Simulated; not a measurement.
The system is MoRu.

```
CELL_PARAMETERS angstrom
2.77741 0.00000 0.00000
-1.38871 2.40531 0.00000
0.00000 0.00000 4.46371
ATOMIC_POSITIONS crystal
Ru 0.33333 0.66667 0.50000
Mo 0.66667 0.33333 0.00000
```

The cell comes from a database or a generator and needn't be the stable form of this composition.

Below is the output of the program for this cell. Logs are shortened: lines on timing, memory, paths and dates and some standing lists are left out, and cuts for length are marked.

```text
Warning: RAYON_NUM_THREADS=2 ignored (pool sized by the plan → 2); use --threads N
Engine: dft, aarch64-unknown-linux-gnu
Pseudopotentials: kind: paw
Pseudopotential: Ru, paw, valence charge 16, recommended cutoff 500 eV (meta_gga), Ru.paw
Pseudopotential: Mo, paw, valence charge 14, recommended cutoff 500 eV (meta_gga), Mo.paw
Functional definition: r2SCAN
  parameter k0 = 0.174
  parameter k1 = 0.065
  parameter a1 = 4.9479
  exchange = r2scan_x(k0 = k0, k1 = k1, a1 = a1)
  correlation = r2scan_c
Crystal: 2 atoms, lattice volume = 29.820 Å³
Basis set: ecut = 500 eV, 725 PW (Γ), exchange–correlation on 96×96×144 points (64 copies of the dense FFT grid, shifted against one another)
Bands: 19, of which v1, the nominal top of the filled ones, is band 15 counted from 1 (14 counted from 0)
Symmetry: 12 space group operations
Space group: P-6m2 (ITA 187), of the structure as read, at distance tolerance 3.1e-5 Å
k-points: 64 of 726 (time reversal used)
Non-local potential: Ru, projectors of the file, l = 0: 3, l = 1: 2, l = 2: 2, l = 3: 1
Non-local potential: Mo, projectors of the file, l = 0: 3, l = 1: 2, l = 2: 2, l = 3: 1
PAW form: soft (Blöchl's): semilocal exchange-correlation on the pseudo side does not see the compensation charge
PAW frozen core: Ru, regenerated for the run's functional (the file was generated under x = pbe(κ = 0.804, μ = 0.2195149727645171), c = pbe(β = 0.06672455060314922))
PAW frozen core: Mo, regenerated for the run's functional (the file was generated under x = pbe(κ = 0.804, μ = 0.2195149727645171), c = pbe(β = 0.06672455060314922))
PAW one-centre angular grid: Ru, 590 points (default); XC on 160 Gauss nodes
PAW one-centre angular grid: Mo, 590 points (default); XC on 160 Gauss nodes
Initial density: superposition of atomic densities (neutral atoms: chi_scale 0, normalization atom), corrected by the library's trained network
Initial wavefunctions: pseudopotential atomic-orbital guess
Functional: x = r2scan, c = r2scan; τ floored in thin density (d = 2e-4 eV/Å³)
SCF iter   1: F=—  HF=-10858.091327 eV  |F-HF|=—  |Δ(HF+E_count)|=         —  Δρ=1.61e-2  dr2=9.87e-2  dr2_τ=2.39e-2  ethr=1.77e-3  ⟨swp⟩=5.5  Hψ=5367  notcnv=0
preconditioner: auto → none  [metal: Δε(μ)=0.027 eV  Ē_g=5.206 eV  σ=0.050 eV  W_gap=0.13  n_scr=8 (ndim 8)  ℏωp=25.4 eV  f_vac=0.000  D(μ)=2.28/eV (n_scr^D=22)  sad-step TF]
[... 96 lines left out ...]
SCF converged after 6 iterations
Free energy (F): -10857.913748 eV
Harris-Foulkes:  -10857.913748 eV  (|F-HF|=0.00e0)
Internal energy: -10857.896807 eV  (E = F + TS)
E sigma→0 (E₀):  -10857.905278 eV
Entropy (-TS):   -0.016942 eV (-8.471 meV/atom)
Fermi energy:    24.138924 eV
--- Per-component energies (eV) ---
  E_band       = -71.340549
  E_kinetic    = 963.910078
  E_local      = -1933.972973  (includes V_loc(G=0)·N_el)
  E_nonlocal   = 487.105476
  E_hartree    = 638.996836
  E_xc         = -365.702145
  E_vxc        = -527.885690  (∫ρ·V_xc dr)
  E_paw        = -6697.311597  (= ΣΔE_a)
  E_vpaw       = -374.690476  (= ΣTr[D̂ρ^β])
  E_aug_tail   = 0.000097  (compensation charges beyond the density's cutoff)
  E_vtau       = 36.199279  (kinetic-family band-sum trace: ∫τ·v_τ [+ j·A + Jᵃ·Aᵃ] dr)
  E_ewald      = -3950.390418
  E_core_change = -0.532159  (= ΣΔE_core)
  E_smearing   = -0.016942  (= −TS)
  E_closure    = 0.000000  (closes the sum)
  Σ components = -10857.913748   (vs F -10857.913748, Δ=0.00e0)
--- Forces (eV/Å), atoms counted from 1 ---
  atom   1  Ru    -0.00000000    -0.00000000     0.00000000
  atom   2  Mo     0.00000000     0.00000000    -0.00000000
  max |Σ_I F_I| component: 1.85e-17 eV/Å
--- Stress (GPa, compression-positive) ---
       29.999633       0.000000      -0.000000
        0.000000      29.999633       0.000000
       -0.000000       0.000000      29.999451
  P = ⅓ Tr σ = 29.9996 GPa (299.996 kbar)
--- Band table (eV; the first three rows and the last of 64) ---
  k-point 0: bands = ["-50.5981", "-38.5008", "-19.9252", "-19.3684", "-19.3684", "-11.8408", "-10.9082", "-10.9082", "16.2696", "18.0453", "21.9610", "21.9610", "22.4863", "23.6406", "23.6406", "23.7080", "23.7080", "26.2155", "27.6322"]
  k-point 1: bands = ["-50.5978", "-38.5027", "-19.9048", "-19.3681", "-19.3681", "-11.8776", "-10.9089", "-10.9089", "16.6116", "18.1698", "21.8642", "21.8642", "22.2945", "23.1534", "23.1534", "24.3753", "24.3753", "25.3168", "27.6622"]
  k-point 2: bands = ["-50.5973", "-38.5065", "-19.8635", "-19.3676", "-19.3676", "-11.9516", "-10.9103", "-10.9103", "17.4708", "18.4542", "21.7474", "21.7474", "21.8874", "22.7154", "22.7154", "23.5592", "25.2147", "25.2147", "27.5912"]
  k-point 63: bands = ["-50.4491", "-38.1611", "-20.0795", "-19.9013", "-19.7291", "-12.2551", "-11.9310", "-11.6139", "19.4931", "19.5022", "20.3907", "20.6123", "21.7383", "22.6325", "24.0889", "24.5018", "26.7652", "27.8847", "33.1930"]
--- Relaxed structure (6 steps of the walk, 6 accepted, 2 SCFs on fresh bases) ---
  F+E_penalty+E_count = -10857.91374834 eV   max|allowed force component| = 1.388e-17 eV/Å   (the final SCF, on the basis selected at the relaxed cell)
  cell:  # Å, volume = 26.7170 Å³
    - [2.681031537030568, -5.174875250986884e-33, -1.3799667335965026e-33]
    - [-1.340515768515284, 2.3218414194157115, -3.257165979666749e-18]
    - [-2.2178059889977585e-33, -6.0445530445491824e-18, 4.291941865489542]
  atoms:
    - { symbol: Ru, position: [0.3333333333333333, 0.6666666666666666, 0.5] }
    - { symbol: Mo, position: [0.6666666666666666, 0.33333333333333326, -9.62964972193618e-35] }
```

**Question.** What input gives this log?

**Answer.** Relaxation of cell and atoms with r2SCAN, no spin polarisation. The files as run (others can give the same):

input.yaml
```yaml
crystal:
  lattice:
    - [2.777414796, 0.0, 0.0]
    - [-1.388707398, 2.4053117702, 0.0]
    - [0.0, 0.0, 4.463707]
  atoms:
    - { symbol: Ru, position: [0.3333333333, 0.6666666667, 0.5] }
    - { symbol: Mo, position: [0.6666666667, 0.3333333333, 0.0] }
hamiltonian:
  xc: r2scan
  pseudopotentials: { kind: paw }
kpoints:
  mp_grid: { grid: [11, 11, 6] }
scf:
  occupations: { method: fermi_dirac, width: 0.05 }
output:
  forces: true
  stress: true
  eigenvalues: true
  write_density: true
  write_potential: true
  elf: true
  volumetric_format: npy
relax:
  f_tol: 0.01
  max_steps: 40
  cell: { stress_tol: 0.05, p_target: 30.0 }
```

Potentials or basis: built-in PAW.
The run is started by
```console
$ dft run input.yaml --threads 2 --pin off --max-ram 5632MiB --backend cpu --events-out ev --progress --plain --runs-dir out
```

Caveat: the plane-wave basis is chosen anew once the cell has moved, so the energies of steps on either side of that aren't comparable; the PAW data sets come from PBE, with cores solved anew for the run's functional, which leaves a small shift of forces and pressure.

A run of the r2SCAN cell relaxation behind this (2 atoms in its input) took 38 s of wall time on 2 threads of Arm Neoverse V1, with a peak memory of 0.44 GiB. The host was shared with other jobs. The program was a development build.
